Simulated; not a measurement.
# Pt: a two-dimensional strain map

The task, for Pt: strain the cell in the xy plane and along z independently.

This is Pt in the hcp structure; at room conditions it is fcc.

Program: an electronic-structure code. Level of theory: DFT LDA, scalar-relativistic, plane waves, PAW. These are calculated values, not measurements.

### 1 The system as given

Symmetry: P6_3/mmc, No. 194, hexagonal system. The conventional cell has a = 2.761 Å, b = 2.761 Å, c = 4.792 Å, α = 90.00°, β = 90.00°, γ = 120.00°. Pt (site symmetry -6m2) has 12 Pt at 2.76 to 2.88 Å as nearest neighbours.

Coordinates:

```cif
data_structure
_symmetry_space_group_name_H-M 'P 1'
_symmetry_Int_Tables_number 1
_cell_length_a 2.7607
_cell_length_b 2.7607
_cell_length_c 4.7921
_cell_angle_alpha 90.000
_cell_angle_beta 90.000
_cell_angle_gamma 120.000
_cell_volume 31.63
loop_
_atom_site_label
_atom_site_type_symbol
_atom_site_fract_x
_atom_site_fract_y
_atom_site_fract_z
_atom_site_occupancy
Pt1 Pt 0.66667 0.33333 0.75000 1
Pt2 Pt 0.33333 0.66667 0.25000 1
```

It goes back to an entry of the Materials Project, which need not be the stable form.

The cell is taken as given, not relaxed at this level.

### 2 Zero of energy

The reference gives a free energy of -24489.7648 eV, pressure -15.77 GPa, largest force 0.000 eV/Å and gap on the mesh none (metal). It was computed beforehand with the settings of the runs below.

### 3 The scan: a two-dimensional strain map

The cell is strained by p along both x and y and by q along z, with fractional coordinates fixed.

### 4 p = -0.050, q = -0.050

input.yaml

```yaml
crystal:
  lattice:
    - [2.622632335, 0.0, 0.0]
    - [-1.3113161675, 2.2712662269, 0.0]
    - [0.0, 0.0, 4.5525273]
  atoms:
    - { symbol: Pt, position: [0.6666666667, 0.3333333333, 0.75] }
    - { symbol: Pt, position: [0.3333333333, 0.6666666667, 0.25] }
basis:
  ecutwfc: 420
kpoints:
  mp_grid: { grid: [21, 21, 10] }
hamiltonian:
  xc: lda
scf:
  occupations: { method: gaussian, width: 0.15 }
output:
  forces: true
  stress: true
  eigenvalues: true
```

What it wrote:

```text
Warning: RAYON_NUM_THREADS=1 ignored (pool sized by the plan → 1); use --threads N
Engine: dft, x86_64-unknown-linux-gnu
Pseudopotentials: kind: paw
Pseudopotential: Pt, paw, valence charge 18, recommended cutoff 420 eV (normal), Pt.paw
Functional definition: SPW92
  exchange = slater_x
  correlation = pw_c
Crystal: 2 atoms, lattice volume = 27.118 Å³
Basis set: ecut = 420 eV, 549 PW (Γ)
Bands: 22, of which v1, the nominal top of the filled ones, is band 18 counted from 1 (17 counted from 0)
Symmetry: 24 space group operations
Space group: P63/mmc (ITA 194), of the structure as read, at distance tolerance 3.0e-5 Å
k-points: 288 of 4410
Non-local potential: Pt, projectors of the file, l = 0: 3, l = 1: 2, l = 2: 2, l = 3: 1
PAW form: soft (Blöchl's): semilocal exchange-correlation on the pseudo side does not see the compensation charge
PAW frozen core: Pt, regenerated for the run's functional, and the local potential with it (the file was generated under x = pbe(κ = 0.804, μ = 0.2195149727645171), c = pbe(β = 0.06672455060314922))
PAW one-centre angular grid: Pt, 590 points (default); XC on 64 Gauss nodes
Initial density: superposition of atomic densities (neutral atoms: chi_scale 0, normalization atom), corrected by the library's trained network
Initial wavefunctions: pseudopotential atomic-orbital guess
Functional: x = slater, c = lda
SCF iter   1: F=—  HF=-24489.602994 eV  |F-HF|=—  |Δ(HF+E_count)|=         —  Δρ=9.98e-3  dr2=1.12e-2  ethr=1.77e-3  ⟨swp⟩=5.0  Hψ=25245  notcnv=0
preconditioner: auto → Kerker (q_TF=auto, 2.860 Å⁻¹)  [metal: Δε(μ)=0.002 eV  Ē_g=10.589 eV  σ=0.150 eV  W_gap=0.01  n_scr=10 (ndim 8)  ℏωp=31.9 eV  f_vac=0.000  D(μ)=2.99/eV (n_scr^D=36)]
SCF iter   2: F=—  HF=-24489.602155 eV  |F-HF|=—  |Δ(HF+E_count)|=   8.38e-4  Δρ=4.99e-3  dr2=2.87e-3  ethr=3.12e-5  ⟨swp⟩=2.0  Hψ=10133  notcnv=0
SCF iter   3: F=—  HF=-24489.601406 eV  |F-HF|=—  |Δ(HF+E_count)|=   7.49e-4  Δρ=6.19e-4  dr2=5.30e-5  ethr=7.98e-6  ⟨swp⟩=2.3  Hψ=9515  notcnv=0
SCF iter   4: F=—  HF=-24489.601400 eV  |F-HF|=—  |Δ(HF+E_count)|=   6.22e-6  Δρ=9.97e-5  dr2=2.07e-6  ethr=1.47e-7  ⟨swp⟩=2.3  Hψ=10776  notcnv=0
iter 5 did not close the SCF: its close was put off for the readings that it lacked (scf_convergence_deferred on its scf_iter line)
SCF iter   5: F=-24489.601400 eV  HF=-24489.601400 eV  |F-HF|=4.29e-8  |Δ(HF+E_count)|=   3.93e-7  Δρ=2.28e-5  dr2=9.02e-8  ethr=5.74e-9  ⟨swp⟩=2.0  Hψ=9424  notcnv=0
SCF iter   6: F=-24489.601400 eV  HF=-24489.601400 eV  |F-HF|=6.44e-10  |Δ(HF+E_count)|=   2.56e-8  Δρ=4.98e-6  dr2=3.23e-9  ethr=2.51e-10  ⟨swp⟩=2.6  Hψ=22485  notcnv=0
SCF 1 converged in 6 iterations: F = -24489.601400 eV  dr2 = 3.23e-9
SCF converged after 6 iterations
Free energy (F): -24489.601400 eV
Harris-Foulkes:  -24489.601400 eV  (|F-HF|=6.44e-10)
Internal energy: -24489.566623 eV  (E = F + TS)
E sigma→0 (E₀):  -24489.584012 eV
Entropy (-TS):   -0.034776 eV (-17.388 meV/atom)
Fermi energy:    26.491322 eV
--- Per-component energies (eV) ---
  E_band       = -164.919393
  E_kinetic    = 1287.453326
  E_local      = -2661.724068  (includes V_loc(G=0)·N_el)
  E_nonlocal   = 414.310331
  E_hartree    = 998.695998
  E_xc         = -525.067032
  E_vxc        = -611.064255  (∫ρ·V_xc dr)
  E_paw        = -18356.383495  (= ΣΔE_a)
  E_vpaw       = -591.285659  (= ΣTr[D̂ρ^β])
  E_aug_tail   = 0.000345  (compensation charges beyond the density's cutoff)
  E_ewald      = -5647.779768
  E_core_change = 0.927739  (= ΣΔE_core)
  E_smearing   = -0.034776  (= −TS)
  E_closure    = -0.000000  (closes the sum)
  Σ components = -24489.601400   (vs F -24489.601400, Δ=0.00e0)
--- Forces (eV/Å), atoms counted from 1 ---
  atom   1  Pt     0.00000000     0.00000000     0.00000000
  atom   2  Pt     0.00000000     0.00000000     0.00000000
  max |Σ_I F_I| component: 2.78e-17 eV/Å
--- Stress (GPa, compression-positive) ---
       37.774931      -0.000000      -0.000000
        0.000000      37.774931      -0.000000
       -0.000000      -0.000000      30.759820
  P = ⅓ Tr σ = 35.4366 GPa (354.366 kbar)
--- Band table (eV; the first three rows and the last of 288) ---
  k-point 0: bands = ["-72.5126", "-72.4714", "-26.8592", "-26.4149", "-26.4149", "-26.3458", "-26.3458", "-26.2683", "14.9886", "17.7523", "21.4160", "22.0975", "22.0975", "22.5758", "22.5758", "24.1696", "24.1696", "25.0480", "26.2188", "26.2188", "32.1967", "41.2528"]
  k-point 1: bands = ["-72.5116", "-72.4724", "-26.8451", "-26.4132", "-26.4132", "-26.3475", "-26.3475", "-26.2832", "15.0890", "17.7485", "21.3875", "22.0811", "22.0811", "22.5430", "22.5430", "24.2522", "24.2522", "24.6275", "26.1988", "26.1988", "32.7738", "40.8963"]
  k-point 2: bands = ["-72.5087", "-72.4753", "-26.8043", "-26.4083", "-26.4083", "-26.3524", "-26.3524", "-26.3263", "15.3808", "17.7212", "21.3154", "22.0479", "22.0479", "22.4543", "22.4543", "23.6834", "24.4770", "24.4770", "26.1303", "26.1303", "34.1921", "40.4850"]
  k-point 287: bands = ["-72.4359", "-72.4359", "-26.9020", "-26.9020", "-26.8455", "-26.8455", "-26.4086", "-26.4086", "19.9974", "19.9974", "20.7301", "20.7301", "21.8409", "21.8409", "23.3705", "23.3705", "26.2643", "26.2643", "33.8034", "33.8034", "34.0645", "34.0645"]
```

Wall time 3.9 s (1 thread of an x86-64 CPU, shared host); peak memory 0.46 GiB.

### 5 At p = -0.050, q = 0.000

Edit input.yaml of step 4 so:

```diff
@@ -4,3 +4,3 @@
     - [-1.3113161675, 2.2712662269, 0.0]
-    - [0.0, 0.0, 4.5525273]
+    - [0.0, 0.0, 4.792134]
   atoms:
```

What it wrote:

```text
[... 29 lines left out ...]
SCF 1 converged in 6 iterations: F = -24489.740841 eV  dr2 = 2.58e-9
SCF converged after 6 iterations
Free energy (F): -24489.740841 eV
Harris-Foulkes:  -24489.740841 eV  (|F-HF|=3.09e-10)
Internal energy: -24489.710619 eV  (E = F + TS)
E sigma→0 (E₀):  -24489.725730 eV
Entropy (-TS):   -0.030222 eV (-15.111 meV/atom)
Fermi energy:    24.730580 eV
--- Per-component energies (eV) ---
  E_band       = -218.241785
  E_kinetic    = 1283.045601
  E_local      = -2812.845387  (includes V_loc(G=0)·N_el)
  E_nonlocal   = 414.011855
  E_hartree    = 1048.538939
  E_xc         = -523.370026
  E_vxc        = -608.852472  (∫ρ·V_xc dr)
  E_paw        = -18355.923632  (= ΣΔE_a)
  E_vpaw       = -590.678065  (= ΣTr[D̂ρ^β])
  E_aug_tail   = 0.000372  (compensation charges beyond the density's cutoff)
  E_ewald      = -5544.096080
  E_core_change = 0.927739  (= ΣΔE_core)
  E_smearing   = -0.030222  (= −TS)
  E_closure    = -0.000000  (closes the sum)
  Σ components = -24489.740841   (vs F -24489.740841, Δ=0.00e0)
--- Forces (eV/Å), atoms counted from 1 ---
  atom   1  Pt    -0.00000000     0.00000000     0.00000000
  atom   2  Pt    -0.00000000    -0.00000000     0.00000000
  max |Σ_I F_I| component: 1.85e-17 eV/Å
--- Stress (GPa, compression-positive) ---
       23.758527       0.000000       0.000000
       -0.000000      23.758527       0.000000
        0.000000       0.000000       2.623083
  P = ⅓ Tr σ = 16.7134 GPa (167.134 kbar)
--- Band table (eV; the first three rows and the last of 288) ---
  k-point 0: bands = ["-74.0596", "-74.0356", "-28.2334", "-27.9716", "-27.9716", "-27.9306", "-27.9306", "-27.8238", "13.8557", "16.3721", "19.6704", "20.6563", "20.6563", "21.0037", "21.0037", "23.0195", "23.0195", "23.1703", "24.5635", "24.5635", "29.3646", "39.5327"]
  k-point 1: bands = ["-74.0590", "-74.0362", "-28.2236", "-27.9706", "-27.9706", "-27.9316", "-27.9316", "-27.8341", "13.9405", "16.3577", "19.6576", "20.6513", "20.6513", "20.9841", "20.9841", "22.7901", "23.0731", "23.0731", "24.5413", "24.5413", "29.8947", "39.1566"]
  k-point 2: bands = ["-74.0573", "-74.0379", "-28.1951", "-27.9677", "-27.9677", "-27.9345", "-27.9345", "-27.8638", "14.1870", "16.3020", "19.6293", "20.6426", "20.6426", "20.9306", "20.9306", "21.9471", "23.2230", "23.2230", "24.4717", "24.4717", "31.1906", "38.6970"]
  k-point 287: bands = ["-73.9917", "-73.9917", "-28.4350", "-28.4350", "-28.4138", "-28.4138", "-27.9088", "-27.9088", "18.9317", "18.9317", "19.4840", "19.4840", "20.3857", "20.3857", "21.7259", "21.7259", "24.5203", "24.5203", "32.0333", "32.0333", "32.0707", "32.0707"]
```

Wall time 5.7 s (1 thread of an x86-64 CPU, shared host); peak memory 0.47 GiB.

### 6 At p = -0.050, q = 0.050

Edit input.yaml of step 5 so:

```diff
@@ -4,3 +4,3 @@
     - [-1.3113161675, 2.2712662269, 0.0]
-    - [0.0, 0.0, 4.792134]
+    - [0.0, 0.0, 5.0317407]
   atoms:
```

What it wrote:

```text
Warning: RAYON_NUM_THREADS=1 ignored (pool sized by the plan → 1); use --threads N
Engine: dft, x86_64-unknown-linux-gnu
Pseudopotentials: kind: paw
Pseudopotential: Pt, paw, valence charge 18, recommended cutoff 420 eV (normal), Pt.paw
Functional definition: SPW92
  exchange = slater_x
  correlation = pw_c
Crystal: 2 atoms, lattice volume = 29.973 Å³
Basis set: ecut = 420 eV, 623 PW (Γ)
Bands: 22, of which v1, the nominal top of the filled ones, is band 18 counted from 1 (17 counted from 0)
Symmetry: 24 space group operations
Space group: P63/mmc (ITA 194), of the structure as read, at distance tolerance 3.1e-5 Å
k-points: 288 of 4410
Non-local potential: Pt, projectors of the file, l = 0: 3, l = 1: 2, l = 2: 2, l = 3: 1
PAW form: soft (Blöchl's): semilocal exchange-correlation on the pseudo side does not see the compensation charge
PAW frozen core: Pt, regenerated for the run's functional, and the local potential with it (the file was generated under x = pbe(κ = 0.804, μ = 0.2195149727645171), c = pbe(β = 0.06672455060314922))
PAW one-centre angular grid: Pt, 590 points (default); XC on 64 Gauss nodes
Initial density: superposition of atomic densities (neutral atoms: chi_scale 0, normalization atom), corrected by the library's trained network
Initial wavefunctions: pseudopotential atomic-orbital guess
Functional: x = slater, c = lda
SCF iter   1: F=—  HF=-24489.681576 eV  |F-HF|=—  |Δ(HF+E_count)|=         —  Δρ=7.53e-3  dr2=7.83e-3  ethr=1.77e-3  ⟨swp⟩=5.0  Hψ=25043  notcnv=0
preconditioner: auto → Kerker (q_TF=auto, 2.813 Å⁻¹)  [metal: Δε(μ)=0.012 eV  Ē_g=9.587 eV  σ=0.150 eV  W_gap=0.04  n_scr=10 (ndim 8)  ℏωp=30.3 eV  f_vac=0.000  D(μ)=2.39/eV (n_scr^D=36)]
SCF iter   2: F=—  HF=-24489.681719 eV  |F-HF|=—  |Δ(HF+E_count)|=   1.43e-4  Δρ=3.88e-3  dr2=2.19e-3  ethr=2.18e-5  ⟨swp⟩=2.0  Hψ=10464  notcnv=0
SCF iter   3: F=—  HF=-24489.681165 eV  |F-HF|=—  |Δ(HF+E_count)|=   5.54e-4  Δρ=4.50e-4  dr2=4.95e-5  ethr=6.07e-6  ⟨swp⟩=2.3  Hψ=9087  notcnv=0
SCF iter   4: F=—  HF=-24489.681151 eV  |F-HF|=—  |Δ(HF+E_count)|=   1.34e-5  Δρ=9.55e-5  dr2=1.77e-6  ethr=1.37e-7  ⟨swp⟩=2.4  Hψ=9168  notcnv=0
iter 5 did not close the SCF: its close was put off for the readings that it lacked (scf_convergence_deferred on its scf_iter line)
SCF iter   5: F=-24489.681151 eV  HF=-24489.681151 eV  |F-HF|=2.53e-8  |Δ(HF+E_count)|=   3.57e-7  Δρ=2.14e-5  dr2=7.81e-8  ethr=4.90e-9  ⟨swp⟩=2.1  Hψ=10853  notcnv=0
SCF iter   6: F=-24489.681151 eV  HF=-24489.681151 eV  |F-HF|=9.46e-11  |Δ(HF+E_count)|=   1.09e-8  Δρ=3.37e-6  dr2=1.69e-9  ethr=2.17e-10  ⟨swp⟩=2.6  Hψ=22224  notcnv=0
SCF 1 converged in 6 iterations: F = -24489.681151 eV  dr2 = 1.69e-9
SCF converged after 6 iterations
Free energy (F): -24489.681151 eV
Harris-Foulkes:  -24489.681151 eV  (|F-HF|=9.46e-11)
Internal energy: -24489.653368 eV  (E = F + TS)
E sigma→0 (E₀):  -24489.667259 eV
Entropy (-TS):   -0.027783 eV (-13.892 meV/atom)
Fermi energy:    23.140262 eV
--- Per-component energies (eV) ---
  E_band       = -266.840621
  E_kinetic    = 1279.876041
  E_local      = -2966.404165  (includes V_loc(G=0)·N_el)
  E_nonlocal   = 413.954181
  E_hartree    = 1101.585849
  E_xc         = -521.993250
  E_vxc        = -607.055977  (∫ρ·V_xc dr)
  E_paw        = -18355.678984  (= ΣΔE_a)
  E_vpaw       = -590.382594  (= ΣTr[D̂ρ^β])
  E_aug_tail   = 0.000338  (compensation charges beyond the density's cutoff)
  E_ewald      = -5441.921117
  E_core_change = 0.927739  (= ΣΔE_core)
  E_smearing   = -0.027783  (= −TS)
  E_closure    = 0.000000  (closes the sum)
  Σ components = -24489.681151   (vs F -24489.681151, Δ=0.00e0)
--- Forces (eV/Å), atoms counted from 1 ---
  atom   1  Pt    -0.00000000    -0.00000000     0.00000000
  atom   2  Pt    -0.00000000     0.00000000     0.00000000
  max |Σ_I F_I| component: 9.25e-18 eV/Å
--- Stress (GPa, compression-positive) ---
       14.370677       0.000000      -0.000000
        0.000000      14.370677      -0.000000
       -0.000000      -0.000000     -14.475385
  P = ⅓ Tr σ = 4.7553 GPa (47.553 kbar)
--- Band table (eV; the first three rows and the last of 288) ---
  k-point 0: bands = ["-75.4632", "-75.4494", "-29.5097", "-29.3857", "-29.3857", "-29.3615", "-29.3615", "-29.2287", "12.8207", "15.0607", "18.1483", "19.3239", "19.3239", "19.5746", "19.5746", "21.5527", "21.9176", "21.9176", "23.0692", "23.0692", "26.8371", "37.0874"]
  k-point 1: bands = ["-75.4628", "-75.4497", "-29.5029", "-29.3851", "-29.3851", "-29.3621", "-29.3621", "-29.2357", "12.8922", "15.0399", "18.1470", "19.3235", "19.3235", "19.5628", "19.5628", "21.2017", "21.9536", "21.9536", "23.0490", "23.0490", "27.3303", "36.9020"]
  k-point 2: bands = ["-75.4618", "-75.4507", "-29.4832", "-29.3834", "-29.3834", "-29.3638", "-29.3638", "-29.2559", "13.0996", "14.9683", "18.1512", "19.3248", "19.3248", "19.5301", "19.5301", "20.4352", "22.0557", "22.0557", "22.9878", "22.9878", "28.5247", "36.4350"]
  k-point 287: bands = ["-75.4004", "-75.4004", "-29.8429", "-29.8429", "-29.8347", "-29.8347", "-29.2626", "-29.2626", "17.9602", "17.9602", "18.3362", "18.3362", "19.0562", "19.0562", "20.2226", "20.2226", "22.8877", "22.8877", "30.2768", "30.2768", "30.5442", "30.5442"]
```

Run time: 5.5 s. Hardware: 1 thread of an x86-64 CPU, shared host; peak memory 0.47 GiB.

### 7 Point p = 0.000, q = -0.050

Edit input.yaml of step 6 so:

```diff
@@ -2,5 +2,5 @@
   lattice:
-    - [2.622632335, 0.0, 0.0]
-    - [-1.3113161675, 2.2712662269, 0.0]
-    - [0.0, 0.0, 5.0317407]
+    - [2.7606656158, 0.0, 0.0]
+    - [-1.3803328079, 2.3908065546, 0.0]
+    - [0.0, 0.0, 4.5525273]
   atoms:
```

What it wrote:

```text
Warning: RAYON_NUM_THREADS=1 ignored (pool sized by the plan → 1); use --threads N
Engine: dft, x86_64-unknown-linux-gnu
Pseudopotentials: kind: paw
Pseudopotential: Pt, paw, valence charge 18, recommended cutoff 420 eV (normal), Pt.paw
Functional definition: SPW92
  exchange = slater_x
  correlation = pw_c
Crystal: 2 atoms, lattice volume = 30.048 Å³
Basis set: ecut = 420 eV, 585 PW (Γ)
Bands: 22, of which v1, the nominal top of the filled ones, is band 18 counted from 1 (17 counted from 0)
Symmetry: 24 space group operations
Space group: P63/mmc (ITA 194), of the structure as read, at distance tolerance 3.1e-5 Å
k-points: 288 of 4410
Non-local potential: Pt, projectors of the file, l = 0: 3, l = 1: 2, l = 2: 2, l = 3: 1
PAW form: soft (Blöchl's): semilocal exchange-correlation on the pseudo side does not see the compensation charge
PAW frozen core: Pt, regenerated for the run's functional, and the local potential with it (the file was generated under x = pbe(κ = 0.804, μ = 0.2195149727645171), c = pbe(β = 0.06672455060314922))
PAW one-centre angular grid: Pt, 590 points (default); XC on 64 Gauss nodes
Initial density: superposition of atomic densities (neutral atoms: chi_scale 0, normalization atom), corrected by the library's trained network
Initial wavefunctions: pseudopotential atomic-orbital guess
Functional: x = slater, c = lda
SCF iter   1: F=—  HF=-24489.839779 eV  |F-HF|=—  |Δ(HF+E_count)|=         —  Δρ=9.12e-3  dr2=1.12e-2  ethr=1.77e-3  ⟨swp⟩=4.9  Hψ=24252  notcnv=0
preconditioner: auto → Kerker (q_TF=auto, 2.812 Å⁻¹)  [metal: Δε(μ)=0.014 eV  Ē_g=9.471 eV  σ=0.150 eV  W_gap=0.05  n_scr=10 (ndim 8)  ℏωp=30.3 eV  f_vac=0.000  D(μ)=4.21/eV (n_scr^D=66)]
SCF iter   2: F=—  HF=-24489.839161 eV  |F-HF|=—  |Δ(HF+E_count)|=   6.18e-4  Δρ=4.67e-3  dr2=2.79e-3  ethr=3.11e-5  ⟨swp⟩=2.1  Hψ=10355  notcnv=0
SCF iter   3: F=—  HF=-24489.838575 eV  |F-HF|=—  |Δ(HF+E_count)|=   5.86e-4  Δρ=5.03e-4  dr2=3.00e-5  ethr=7.75e-6  ⟨swp⟩=2.0  Hψ=8740  notcnv=0
SCF iter   4: F=—  HF=-24489.838581 eV  |F-HF|=—  |Δ(HF+E_count)|=   5.72e-6  Δρ=8.22e-5  dr2=1.43e-6  ethr=8.33e-8  ⟨swp⟩=2.5  Hψ=11042  notcnv=0
iter 5 did not close the SCF: its close was put off for the readings that it lacked (scf_convergence_deferred on its scf_iter line)
SCF iter   5: F=-24489.838581 eV  HF=-24489.838581 eV  |F-HF|=3.14e-8  |Δ(HF+E_count)|=   1.81e-8  Δρ=1.94e-5  dr2=7.24e-8  ethr=3.97e-9  ⟨swp⟩=1.1  Hψ=6702  notcnv=0
SCF iter   6: F=-24489.838581 eV  HF=-24489.838581 eV  |F-HF|=1.42e-9  |Δ(HF+E_count)|=   2.03e-8  Δρ=4.82e-6  dr2=4.82e-9  ethr=2.01e-10  ⟨swp⟩=2.2  Hψ=22122  notcnv=0
SCF 1 converged in 6 iterations: F = -24489.838581 eV  dr2 = 4.82e-9
SCF converged after 6 iterations
Free energy (F): -24489.838581 eV
Harris-Foulkes:  -24489.838581 eV  (|F-HF|=1.42e-9)
Internal energy: -24489.790624 eV  (E = F + TS)
E sigma→0 (E₀):  -24489.814602 eV
Entropy (-TS):   -0.047956 eV (-23.978 meV/atom)
Fermi energy:    23.148750 eV
--- Per-component energies (eV) ---
  E_band       = -266.579300
  E_kinetic    = 1277.440589
  E_local      = -2927.378233  (includes V_loc(G=0)·N_el)
  E_nonlocal   = 413.953225
  E_hartree    = 1082.531969
  E_xc         = -521.170041
  E_vxc        = -605.991101  (∫ρ·V_xc dr)
  E_paw        = -18355.312583  (= ΣΔE_a)
  E_vpaw       = -589.665660  (= ΣTr[D̂ρ^β])
  E_aug_tail   = 0.000339  (compensation charges beyond the density's cutoff)
  E_ewald      = -5460.783628
  E_core_change = 0.927739  (= ΣΔE_core)
  E_smearing   = -0.047956  (= −TS)
  E_closure    = 0.000000  (closes the sum)
  Σ components = -24489.838581   (vs F -24489.838581, Δ=0.00e0)
--- Forces (eV/Å), atoms counted from 1 ---
  atom   1  Pt    -0.00000000    -0.00000000     0.00000000
  atom   2  Pt     0.00000000     0.00000000     0.00000000
  max |Σ_I F_I| component: 9.25e-18 eV/Å
--- Stress (GPa, compression-positive) ---
       -6.118086       0.000000       0.000000
        0.000000      -6.118086       0.000000
        0.000000       0.000000       1.635403
  P = ⅓ Tr σ = -3.5336 GPa (-35.336 kbar)
--- Band table (eV; the first three rows and the last of 288) ---
  k-point 0: bands = ["-75.4704", "-75.4383", "-29.7922", "-29.4365", "-29.4365", "-29.3703", "-29.3703", "-29.3237", "12.8134", "15.7013", "19.2280", "19.4405", "19.4405", "19.9329", "19.9329", "20.7945", "20.7945", "22.5508", "22.8650", "22.8650", "28.7549", "37.9035"]
  k-point 1: bands = ["-75.4696", "-75.4390", "-29.7811", "-29.4349", "-29.4349", "-29.3720", "-29.3720", "-29.3355", "12.9134", "15.7005", "19.1910", "19.4063", "19.4063", "19.8914", "19.8914", "20.8960", "20.8960", "22.0914", "22.8540", "22.8540", "29.3817", "37.6704"]
  k-point 2: bands = ["-75.4673", "-75.4413", "-29.7485", "-29.4302", "-29.4302", "-29.3767", "-29.3767", "-29.3695", "13.2058", "15.6793", "19.0926", "19.3401", "19.3401", "19.7808", "19.7808", "21.1043", "21.1576", "21.1576", "22.8076", "22.8076", "30.8804", "37.3194"]
  k-point 287: bands = ["-75.4278", "-75.4278", "-29.7428", "-29.7428", "-29.6701", "-29.6701", "-29.4322", "-29.4322", "17.4641", "17.4641", "18.2233", "18.2233", "19.2282", "19.2282", "20.6399", "20.6399", "22.8999", "22.8999", "29.6618", "29.6618", "29.8879", "29.8879"]
```

Run time: 4.3 s. Hardware: 1 thread of an x86-64 CPU, shared host; peak memory 0.47 GiB.

[end of part 1 of 2]
